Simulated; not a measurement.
# HBr (I4/mmm): how far a G0W0 gap depends on its settings, part 2 of 2

Plane waves. Earlier steps stand in the parts before.

### 3 From PBE, 60 empty bands, 80 eV, plasmon_pole_fit_frequency 5

Contents of input.yaml:

```yaml
crystal:
  lattice:
    - [0.0, 3.5941121527, 3.5940621671]
    - [1.6688407886, 0.0, 3.5940621671]
    - [1.6688407886, 3.5941121527, 0.0]
  atoms:
    - { symbol: H, position: [0.0, 0.0, 0.0] }
    - { symbol: Br, position: [0.5, 0.5, 0.5] }
kpoints:
  mp_grid: { grid: [4, 4, 4] }
hamiltonian:
  xc: pbe
scf:
  occupations: { method: fixed }
gw:
  n_empty_bands: 60
  ecut_chi: 80
  qp_bands: [v1, c1]
  qp_kpoints: band_edges
  screening: { model: godby_needs }
  plasmon_pole_fit_frequency: 5
```

Command:

```sh
$ dft run input.yaml --threads 4 --pin off --max-ram 3686MiB --backend cpu --events-out ev --progress --plain --runs-dir out
```

Log:

```text
Warning: 8 symmetry operations that the atoms keep within the bar at which the run's group was sought (crystal.symmetry.tolerance 1.0e-5, or twice it) were not taken beside the 8 unitary ones that the detection took (of a slab, those that keep its plane). If the more symmetric cell is meant, write the vectors of crystal.lattice to more decimals, or, with the positions in fractional coordinates, give it by lengths and angles (which lays the cell in the standard orientation, to which the deck's other Cartesian keys then refer), with the lengths that are meant to be equal typed equal, the angles likewise, and each angle that the symmetry fixes typed at its exact value (of a frozen-density pass: in the run whose state it reads). The detection then takes those 8 too, where the atoms keep them as a group. The lattice (crystal.lattice as typed, or as saved on a frozen-density pass laid at its state's geometry) misses each of them by more than the tolerance, the farthest off changing a squared length by the fraction 2.8e-5. The run does not impose them: its cell is that one, or, where this deck is also told that its lattice was moved onto its group, that cell laid onto the operations that were taken. If the cell is strained on purpose, what lies past the tolerance is rightly left out.
Warning: RAYON_NUM_THREADS=4 ignored (pool sized by the plan → 4); use --threads N
Engine: dft, x86_64-unknown-linux-gnu
Pseudopotentials: kind: paw
Pseudopotential: H, paw, valence charge 1, recommended cutoff 420 eV (normal), H.paw
Pseudopotential: Br, paw, valence charge 7, recommended cutoff 420 eV (normal), Br.paw
Functional definition: PBE
  parameter kappa = 0.804
  parameter beta = 0.06672455060314922
  exchange = pbe_x(kappa = kappa, mu = beta*pi^2/3)
  correlation = pbe_c(beta = beta)
Crystal: 2 atoms, lattice volume = 43.114 Å³
Basis set: ecut = 420 eV, 853 PW (Γ)
Bands: 8, of which v1, the nominal top of the filled ones, is band 4 counted from 1 (3 counted from 0)
Symmetry: 8 space group operations
Space group: Fmmm (ITA 69), of the structure as read, at distance tolerance 3.5e-5 Å
k-points: 18 of 64
Non-local potential: H, projectors of the file, l = 0: 2, l = 1: 1
Non-local potential: Br, projectors of the file, l = 0: 2, l = 1: 2, l = 2: 2
PAW form: soft (Blöchl's): semilocal exchange-correlation on the pseudo side does not see the compensation charge
PAW one-centre angular grid: H, 110 points (default); XC on 64 Gauss nodes
PAW one-centre angular grid: Br, 110 points (default); XC on 64 Gauss nodes
Initial density: superposition of atomic densities (neutral atoms: chi_scale 0, normalization atom), corrected by the library's trained network
Initial wavefunctions: pseudopotential atomic-orbital guess
Functional: x = pbe(κ = 0.804, μ = 0.2195149727645171), c = pbe(β = 0.06672455060314922)
SCF iter   1: F=—  HF=-2798.678671 eV  |F-HF|=—  |Δ(HF+E_count)|=         —  Δρ=1.38e-2  dr2=5.85e-2  ethr=1.77e-3  ⟨swp⟩=6.3  Hψ=1081  notcnv=0  defer=35
preconditioner: auto → none  [insulator: Δε(μ)=1.220 eV  Ē_g=14.214 eV  n_scr=4 (ndim 8)  ℏωp=16.0 eV  f_vac=0.069  ε∞_Penn≈2.3]
SCF iter   2: F=—  HF=-2798.661886 eV  |F-HF|=—  |Δ(HF+E_count)|=   1.68e-2  Δρ=4.91e-3  dr2=5.57e-3  ethr=7.31e-4  ⟨swp⟩=1.8  Hψ=303  notcnv=0  defer=32
SCF iter   3: F=—  HF=-2798.660729 eV  |F-HF|=—  |Δ(HF+E_count)|=   1.16e-3  Δρ=1.02e-3  dr2=2.43e-4  ethr=6.97e-5  ⟨swp⟩=2.2  Hψ=199  notcnv=0  defer=36
SCF iter   4: F=—  HF=-2798.660727 eV  |F-HF|=—  |Δ(HF+E_count)|=   1.71e-6  Δρ=1.04e-4  dr2=1.71e-6  ethr=3.04e-6  ⟨swp⟩=2.1  Hψ=231  notcnv=0  defer=35
iter 5 did not close the SCF: its close was put off for the readings that it lacked (scf_convergence_deferred on its scf_iter line)
SCF iter   5: F=-2798.660728 eV  HF=-2798.660728 eV  |F-HF|=3.21e-8  |Δ(HF+E_count)|=   1.45e-6  Δρ=1.59e-5  dr2=6.10e-8  ethr=2.14e-8  ⟨swp⟩=2.8  Hψ=230  notcnv=0  defer=20
SCF iter   6: F=-2798.660728 eV  HF=-2798.660728 eV  |F-HF|=2.96e-10  |Δ(HF+E_count)|=   3.83e-8  Δρ=1.92e-6  dr2=6.16e-10  ethr=7.63e-10  ⟨swp⟩=4.2  Hψ=836  notcnv=0
SCF 1 converged in 6 iterations: F = -2798.660728 eV  dr2 = 6.16e-10
NSCF: frozen V_eff on 18 k-points
G₀W₀ screening: q 1/18
G₀W₀ screening: q 2/18
G₀W₀ screening: q 3/18 (q-point 5)
G₀W₀ screening: q 4/18 (q-point 9)
G₀W₀ screening: q 5/18 (q-point 13)
G₀W₀ screening: q 6/18 (q-point 3)
G₀W₀ screening: q 7/18 (q-point 6)
G₀W₀ screening: q 8/18 (q-point 10)
G₀W₀ screening: q 9/18 (q-point 12)
G₀W₀ screening: q 10/18 (q-point 4)
G₀W₀ screening: q 11/18 (q-point 8)
G₀W₀ screening: q 12/18 (q-point 11)
G₀W₀ screening: q 13/18 (q-point 14)
G₀W₀ screening: q 14/18 (q-point 15)
G₀W₀ screening: q 15/18 (q-point 17)
G₀W₀ screening: q 16/18 (q-point 7)
G₀W₀ screening: q 17/18 (q-point 16)
G₀W₀ screening: q 18/18
G₀W₀ self-energy: k 1/16
G₀W₀ self-energy: k 2/16
G₀W₀ self-energy: k 3/16
G₀W₀ self-energy: k 4/16
G₀W₀ self-energy: k 5/16
G₀W₀ self-energy: k 6/16
G₀W₀ self-energy: k 7/16
G₀W₀ self-energy: k 8/16
G₀W₀ self-energy: k 9/16
G₀W₀ self-energy: k 10/16
G₀W₀ self-energy: k 11/16
G₀W₀ self-energy: k 12/16
G₀W₀ self-energy: k 13/16
G₀W₀ self-energy: k 14/16
G₀W₀ self-energy: k 15/16
G₀W₀ self-energy: k 16/16
G₀W₀ self-energy: k 17/17
NSCF: frozen V_eff on 1 k-points
SCF converged after 6 iterations
Free energy (F): -2798.660728 eV
Harris-Foulkes:  -2798.660728 eV  (|F-HF|=2.96e-10)
Internal energy: -2798.660728 eV  (E = F + TS)
E sigma→0 (E₀):  -2798.660728 eV
Fermi energy:    -0.171457 eV
--- Per-component energies (eV) ---
  E_band       = -40.940030
  E_kinetic    = 145.797101
  E_local      = -279.806837  (includes V_loc(G=0)·N_el)
  E_nonlocal   = 71.537171
  E_hartree    = 73.876810
  E_xc         = -272.887852
  E_vxc        = -114.354767  (∫ρ·V_xc dr)
  E_paw        = -2246.836761  (= ΣΔE_a)
  E_vpaw       = -11.865274  (= ΣTr[D̂ρ^β])
  E_aug_tail   = -0.000847  (compensation charges beyond the density's cutoff)
  E_ewald      = -290.339512
  E_smearing   = -0.000000  (= −TS)
  E_closure    = -0.000000  (closes the sum)
  Σ components = -2798.660728   (vs F -2798.660728, Δ=0.00e0)
--- Band table (eV; the first three rows and the last of 18) ---
  k-point 0: bands = ["-14.7196", "-0.5563", "-0.3765", "-0.3765", "1.2489", "5.9592", "9.5779", "14.6199"]
  k-point 1: bands = ["-14.0929", "-5.0879", "-0.5416", "-0.4378", "6.8043", "7.7230", "9.5673", "10.6845"]
  k-point 2: bands = ["-13.1905", "-7.5785", "-0.5915", "-0.4646", "7.0533", "8.1425", "11.9940", "12.8549"]
  k-point 17: bands = ["-14.5040", "-2.4230", "-0.7295", "-0.1715", "1.0305", "8.8899", "10.6587", "12.7161"]
--- G₀W₀: ω_p = 5.0000 eV, 64 q-points, 60 empty bands' worth ---
  eigenvalues of the whole cell's RPA ε∞ on this k-mesh (on a slab, of 1 + 4πα/V) = 2.2641, 2.2642, 113.1066; static W/v taken at q = 0 is -0.196359
  GN-PPA: 99040/317073 pairs with Re ω̃² < 0 across q-mesh
  gw.qp_kpoints: band_edges: 17 of 18 stored k-points solved, in 2 passes; an edge of the gap read off the rows below is read off those points alone
    valence top: of the k-points left out ik 4 came nearest to being solved in a further pass, in band 4 (counted from 1, as in the quasiparticle table): it holds the edge there only if its correction is more favourable than any solved in that band by at least 0.794 eV; those differ by 0.463 eV
    conduction bottom: of the k-points left out ik 4 came nearest to being solved in a further pass, in band 5 (counted from 1, as in the quasiparticle table): it holds the edge there only if its correction is more favourable than any solved in that band by at least 5.423 eV; those differ by 0.785 eV
    ik  band        ε_KS         Σx   Σc(E_QP)       V_xc       Z   E_QP_lin       E_QP  E_QP is
     0     4     -0.3765   -19.9754     3.4745   -15.9430  0.7023    -0.9414    -0.9343  root
     0     5      1.2489   -10.0352    -3.4504   -14.2895  0.7068     2.0674     2.0528  root
     1     4     -0.4378   -19.8335     3.4804   -15.7701  0.7027    -1.0283    -1.0207  root
     1     5      6.8043    -7.1118    -4.3265   -11.8423  0.6678     7.1769     7.2082  root
     2     4     -0.4646   -19.8149     3.5024   -15.7047  0.7029    -1.0805    -1.0724  root
     2     5      7.0533    -3.6233    -3.8676    -7.5095  0.7464     7.0718     7.0719  root
     3     4     -0.5044   -19.6894     3.4906   -15.5875  0.7030    -1.1238    -1.1156  root
     3     5      8.9823    -4.5087    -4.2526    -9.0499  0.7578     9.2713     9.2709  root
     5     4     -0.7371   -19.7652     2.4757   -17.1019  0.7159    -0.9254    -0.9247  root
     5     5      1.0242    -9.8838    -3.3578   -14.0050  0.7068     1.7987     1.7876  root
     6     4     -0.9199   -19.5840     2.5230   -16.8400  0.7169    -1.1421    -1.1409  root
     6     5      0.7900    -9.7636    -3.2696   -13.7581  0.7073     1.5241     1.5149  root
     7     4     -0.2762   -20.1063     3.4565   -16.1090  0.7026    -0.8236    -0.8169  root
     7     5      1.1389    -9.9648    -3.4063   -14.1559  0.7067     1.9364     1.9236  root
     8     4     -0.3603   -19.9157     3.4636   -15.8819  0.7031    -0.9379    -0.9305  root
     8     5      7.0154   -10.0066    -4.8358   -15.5701  0.7049     7.7938     7.7431  root
     9     4     -0.5305   -19.6582     3.5043   -15.5341  0.7030    -1.1587    -1.1502  root
     9     5      7.5878    -3.8650    -3.9807    -7.9332  0.7472     7.6743     7.6753  root
    10     4     -0.2762   -20.1062     3.4564   -16.1090  0.7026    -0.8237    -0.8171  root
    10     5      1.1389    -9.9648    -3.4063   -14.1559  0.7067     1.9364     1.9236  root
    11     4     -0.5305   -19.6581     3.5042   -15.5341  0.7030    -1.1587    -1.1503  root
    11     5      7.5878    -3.8650    -3.9808    -7.9331  0.7472     7.6743     7.6752  root
    12     4     -0.3603   -19.9157     3.4635   -15.8819  0.7031    -0.9380    -0.9306  root
    12     5      7.0154   -10.0066    -4.8358   -15.5701  0.7051     7.7939     7.7430  root
    13     4     -0.8266   -19.6780     2.4990   -16.9751  0.7162    -1.0313    -1.0306  root
    13     5      0.9113    -9.8335    -3.3141   -13.8927  0.7070     1.6664     1.6565  root
    14     4     -0.8266   -19.6780     2.4990   -16.9751  0.7162    -1.0313    -1.0306  root
    14     5      0.9114    -9.8335    -3.3141   -13.8927  0.7070     1.6664     1.6565  root
    15     4     -0.1715   -20.2525     3.4389   -16.2910  0.7028    -0.7003    -0.6941  root
    15     5      1.0305    -9.9205    -3.3674   -14.0569  0.7068     1.8105     1.7994  root
    16     4     -0.6981   -19.2277     3.5054   -15.0720  0.7033    -1.3575    -1.3484  root
    16     5      8.4073    -4.7665    -4.0905    -9.0471  0.7364     8.5969     8.5974  root
    17     4     -0.1715   -20.2524     3.4388   -16.2909  0.7028    -0.7004    -0.6942  root
    17     5      1.0305    -9.9205    -3.3674   -14.0568  0.7068     1.8105     1.7994  root
```

It took 3 s on 4 threads of AMD EPYC 9R45 (Zen 5), shared host; peak memory 0.36 GiB.

With 60 empty bands and 80 eV for the screening, the 4×4×4 mesh shows 0.96 eV for PBE and 2.21 eV for the quasiparticles (+1.25 eV). The renormalisation factors Z of the two edge bands lie between 0.67 and 0.76.

### 4 From PBE, 60 empty bands, 80 eV

Changes to input.yaml since step 3:

```diff
@@ -20,2 +20 @@
   screening: { model: godby_needs }
-  plasmon_pole_fit_frequency: 5
```

Command:

```sh
$ dft run input.yaml --threads 4 --pin off --max-ram 3686MiB --backend cpu --events-out ev --progress --plain --runs-dir out
```

Log:

```text
Warning: 8 symmetry operations that the atoms keep within the bar at which the run's group was sought (crystal.symmetry.tolerance 1.0e-5, or twice it) were not taken beside the 8 unitary ones that the detection took (of a slab, those that keep its plane). If the more symmetric cell is meant, write the vectors of crystal.lattice to more decimals, or, with the positions in fractional coordinates, give it by lengths and angles (which lays the cell in the standard orientation, to which the deck's other Cartesian keys then refer), with the lengths that are meant to be equal typed equal, the angles likewise, and each angle that the symmetry fixes typed at its exact value (of a frozen-density pass: in the run whose state it reads). The detection then takes those 8 too, where the atoms keep them as a group. The lattice (crystal.lattice as typed, or as saved on a frozen-density pass laid at its state's geometry) misses each of them by more than the tolerance, the farthest off changing a squared length by the fraction 2.8e-5. The run does not impose them: its cell is that one, or, where this deck is also told that its lattice was moved onto its group, that cell laid onto the operations that were taken. If the cell is strained on purpose, what lies past the tolerance is rightly left out.
Warning: RAYON_NUM_THREADS=4 ignored (pool sized by the plan → 4); use --threads N
[... 9 set-up lines as earlier in the session ...]
Crystal: 2 atoms, lattice volume = 43.114 Å³
Basis set: ecut = 420 eV, 853 PW (Γ)
Bands: 8, of which v1, the nominal top of the filled ones, is band 4 counted from 1 (3 counted from 0)
[... 2 set-up lines as earlier in the session ...]
k-points: 18 of 64
[... 8 set-up lines as earlier in the session ...]
SCF iter   1: F=—  HF=-2798.678671 eV  |F-HF|=—  |Δ(HF+E_count)|=         —  Δρ=1.38e-2  dr2=5.85e-2  ethr=1.77e-3  ⟨swp⟩=6.3  Hψ=1081  notcnv=0  defer=35
preconditioner: auto → none  [insulator: Δε(μ)=1.220 eV  Ē_g=14.214 eV  n_scr=4 (ndim 8)  ℏωp=16.0 eV  f_vac=0.069  ε∞_Penn≈2.3]
SCF iter   2: F=—  HF=-2798.661886 eV  |F-HF|=—  |Δ(HF+E_count)|=   1.68e-2  Δρ=4.91e-3  dr2=5.57e-3  ethr=7.31e-4  ⟨swp⟩=1.8  Hψ=303  notcnv=0  defer=32
SCF iter   3: F=—  HF=-2798.660729 eV  |F-HF|=—  |Δ(HF+E_count)|=   1.16e-3  Δρ=1.02e-3  dr2=2.43e-4  ethr=6.97e-5  ⟨swp⟩=2.2  Hψ=199  notcnv=0  defer=36
SCF iter   4: F=—  HF=-2798.660727 eV  |F-HF|=—  |Δ(HF+E_count)|=   1.71e-6  Δρ=1.04e-4  dr2=1.71e-6  ethr=3.04e-6  ⟨swp⟩=2.1  Hψ=231  notcnv=0  defer=35
iter 5 did not close the SCF: its close was put off for the readings that it lacked (scf_convergence_deferred on its scf_iter line)
SCF iter   5: F=-2798.660728 eV  HF=-2798.660728 eV  |F-HF|=3.21e-8  |Δ(HF+E_count)|=   1.45e-6  Δρ=1.59e-5  dr2=6.10e-8  ethr=2.14e-8  ⟨swp⟩=2.8  Hψ=230  notcnv=0  defer=20
SCF iter   6: F=-2798.660728 eV  HF=-2798.660728 eV  |F-HF|=2.96e-10  |Δ(HF+E_count)|=   3.83e-8  Δρ=1.92e-6  dr2=6.16e-10  ethr=7.63e-10  ⟨swp⟩=4.2  Hψ=836  notcnv=0
SCF 1 converged in 6 iterations: F = -2798.660728 eV  dr2 = 6.16e-10
NSCF: frozen V_eff on 18 k-points
G₀W₀ screening: q 1/18
G₀W₀ screening: q 2/18
G₀W₀ screening: q 3/18 (q-point 5)
G₀W₀ screening: q 4/18 (q-point 9)
G₀W₀ screening: q 5/18 (q-point 13)
G₀W₀ screening: q 6/18 (q-point 3)
G₀W₀ screening: q 7/18 (q-point 6)
G₀W₀ screening: q 8/18 (q-point 10)
G₀W₀ screening: q 9/18 (q-point 12)
G₀W₀ screening: q 10/18 (q-point 4)
G₀W₀ screening: q 11/18 (q-point 8)
G₀W₀ screening: q 12/18 (q-point 11)
G₀W₀ screening: q 13/18 (q-point 14)
G₀W₀ screening: q 14/18 (q-point 15)
G₀W₀ screening: q 15/18 (q-point 17)
G₀W₀ screening: q 16/18 (q-point 7)
G₀W₀ screening: q 17/18 (q-point 16)
G₀W₀ screening: q 18/18
G₀W₀ self-energy: k 1/16
G₀W₀ self-energy: k 2/16
G₀W₀ self-energy: k 3/16
G₀W₀ self-energy: k 4/16
G₀W₀ self-energy: k 5/16
G₀W₀ self-energy: k 6/16
G₀W₀ self-energy: k 7/16
G₀W₀ self-energy: k 8/16
G₀W₀ self-energy: k 9/16
G₀W₀ self-energy: k 10/16
G₀W₀ self-energy: k 11/16
G₀W₀ self-energy: k 12/16
G₀W₀ self-energy: k 13/16
G₀W₀ self-energy: k 14/16
G₀W₀ self-energy: k 15/16
G₀W₀ self-energy: k 16/16
G₀W₀ self-energy: k 17/17
NSCF: frozen V_eff on 1 k-points
SCF converged after 6 iterations
Free energy (F): -2798.660728 eV
Harris-Foulkes:  -2798.660728 eV  (|F-HF|=2.96e-10)
Internal energy: -2798.660728 eV  (E = F + TS)
E sigma→0 (E₀):  -2798.660728 eV
Fermi energy:    -0.171457 eV
--- Per-component energies (eV) ---
  E_band       = -40.940030
  E_kinetic    = 145.797101
  E_local      = -279.806837  (includes V_loc(G=0)·N_el)
  E_nonlocal   = 71.537171
  E_hartree    = 73.876810
  E_xc         = -272.887852
  E_vxc        = -114.354767  (∫ρ·V_xc dr)
  E_paw        = -2246.836761  (= ΣΔE_a)
  E_vpaw       = -11.865274  (= ΣTr[D̂ρ^β])
  E_aug_tail   = -0.000847  (compensation charges beyond the density's cutoff)
  E_ewald      = -290.339512
  E_smearing   = -0.000000  (= −TS)
  E_closure    = -0.000000  (closes the sum)
  Σ components = -2798.660728   (vs F -2798.660728, Δ=0.00e0)
--- Band table (eV; the first three rows and the last of 18) ---
  k-point 0: bands = ["-14.7196", "-0.5563", "-0.3765", "-0.3765", "1.2489", "5.9592", "9.5779", "14.6199"]
  k-point 1: bands = ["-14.0929", "-5.0879", "-0.5416", "-0.4378", "6.8043", "7.7230", "9.5673", "10.6845"]
  k-point 2: bands = ["-13.1905", "-7.5785", "-0.5915", "-0.4646", "7.0533", "8.1425", "11.9940", "12.8549"]
  k-point 17: bands = ["-14.5040", "-2.4230", "-0.7295", "-0.1715", "1.0305", "8.8899", "10.6587", "12.7161"]
--- G₀W₀: ω_p = 15.9953 eV, 64 q-points, 60 empty bands' worth ---
  eigenvalues of the whole cell's RPA ε∞ on this k-mesh (on a slab, of 1 + 4πα/V) = 2.2641, 2.2642, 113.1066; static W/v taken at q = 0 is -0.196359
  GN-PPA: 74674/317073 pairs with Re ω̃² < 0 across q-mesh
  gw.qp_kpoints: band_edges: 17 of 18 stored k-points solved, in 2 passes; an edge of the gap read off the rows below is read off those points alone
    valence top: of the k-points left out ik 4 came nearest to being solved in a further pass, in band 4 (counted from 1, as in the quasiparticle table): it holds the edge there only if its correction is more favourable than any solved in that band by at least 0.752 eV; those differ by 0.516 eV
    conduction bottom: of the k-points left out ik 4 came nearest to being solved in a further pass, in band 5 (counted from 1, as in the quasiparticle table): it holds the edge there only if its correction is more favourable than any solved in that band by at least 5.352 eV; those differ by 0.867 eV
    ik  band        ε_KS         Σx   Σc(E_QP)       V_xc       Z   E_QP_lin       E_QP  E_QP is
     0     4     -0.3765   -19.9754     3.2907   -15.9430  0.7572    -1.1253    -1.1181  root
     0     5      1.2489   -10.0352    -3.4510   -14.2895  0.7591     2.0581     2.0521  root
     1     4     -0.4378   -19.8335     3.2938   -15.7701  0.7576    -1.2150    -1.2074  root
     1     5      6.8043    -7.1118    -4.3751   -11.8423  0.7489     7.1786     7.1597  root
     2     4     -0.4646   -19.8149     3.3140   -15.7047  0.7580    -1.2704    -1.2608  root
     2     5      7.0533    -3.6233    -3.9502    -7.5095  0.7952     6.9889     6.9893  root
     3     4     -0.5044   -19.6894     3.3011   -15.5875  0.7580    -1.3137    -1.3051  root
     3     5      8.9823    -4.5087    -4.3177    -9.0499  0.7839     9.2021     9.2058  root
     5     4     -0.7371   -19.7652     2.3369   -17.1019  0.7717    -1.0644    -1.0635  root
     5     5      1.0242    -9.8838    -3.3644   -14.0050  0.7604     1.7866     1.7810  root
     6     4     -0.9199   -19.5840     2.3813   -16.8400  0.7715    -1.2835    -1.2826  root
     6     5      0.7900    -9.7636    -3.2807   -13.7581  0.7617     1.5085     1.5037  root
     7     4     -0.2762   -20.1063     3.2748   -16.1090  0.7575    -1.0057    -0.9987  root
     7     5      1.1389    -9.9648    -3.4100   -14.1559  0.7597     1.9259     1.9199  root
     8     4     -0.3603   -19.9157     3.2783   -15.8819  0.7580    -1.1232    -1.1158  root
     8     5      7.0154   -10.0066    -4.7930   -15.5701  0.7119     7.7484     7.7858  root
     9     4     -0.5305   -19.6582     3.3140   -15.5341  0.7580    -1.3491    -1.3406  root
     9     5      7.5878    -3.8650    -4.0491    -7.9332  0.8047     7.6071     7.6069  root
    10     4     -0.2762   -20.1062     3.2746   -16.1090  0.7575    -1.0059    -0.9989  root
    10     5      1.1389    -9.9648    -3.4100   -14.1559  0.7597     1.9258     1.9199  root
    11     4     -0.5305   -19.6581     3.3140   -15.5341  0.7580    -1.3492    -1.3405  root
    11     5      7.5878    -3.8650    -4.0491    -7.9331  0.8049     7.6070     7.6068  root
    12     4     -0.3603   -19.9157     3.2782   -15.8819  0.7580    -1.1233    -1.1159  root
    12     5      7.0154   -10.0066    -4.7930   -15.5701  0.7115     7.7479     7.7858  root
    13     4     -0.8266   -19.6780     2.3588   -16.9751  0.7713    -1.1715    -1.1707  root
    13     5      0.9113    -9.8335    -3.3232   -13.8927  0.7610     1.6525     1.6474  root
    14     4     -0.8266   -19.6780     2.3588   -16.9751  0.7714    -1.1716    -1.1707  root
    14     5      0.9114    -9.8335    -3.3232   -13.8927  0.7610     1.6526     1.6474  root
    15     4     -0.1715   -20.2525     3.2586   -16.2910  0.7577    -0.8806    -0.8743  root
    15     5      1.0305    -9.9205    -3.3737   -14.0569  0.7604     1.7989     1.7932  root
    16     4     -0.6981   -19.2277     3.3131   -15.0720  0.7583    -1.5501    -1.5407  root
    16     5      8.4073    -4.7665    -4.1492    -9.0471  0.7933     8.5366     8.5387  root
    17     4     -0.1715   -20.2524     3.2586   -16.2909  0.7577    -0.8808    -0.8744  root
    17     5      1.0305    -9.9205    -3.3737   -14.0568  0.7604     1.7988     1.7931  root
```

It took 2.8 s on 4 threads of AMD EPYC 9R45 (Zen 5), shared host; peak memory 0.35 GiB.

With 60 empty bands and 80 eV for the screening, the 4×4×4 mesh shows 0.96 eV for PBE and 2.38 eV for the quasiparticles (+1.42 eV). The renormalisation factors Z of the two edge bands lie between 0.71 and 0.80.

### 5 All runs side by side

This closing draws on all 2 parts.

| start | potentials | frequencies | empty bands | cutoff (eV) | mesh | Kohn-Sham gap (eV) | G0W0 gap (eV) |
| --- | --- | --- | --- | --- | --- | --- | --- |
| LDA | PAW | full | 60 | 80 | 4×4×4 | 1.06 | 2.29 |
| PBE | PAW | pole at 5 eV | 60 | 80 | 4×4×4 | 0.96 | 2.21 |
| PBE | PAW | pole | 60 | 80 | 4×4×4 | 0.96 | 2.38 |

Gaps are those on each run's own mesh.

**Reading.** Over the runs in the table the G0W0 gap on the mesh spans 2.21 to 2.38 eV, and the shift from the starting levels +1.24 to +1.42 eV; where more than one setting differs between two runs, no single one explains their difference. No extrapolation in bands, cutoff or mesh was made for G0W0.
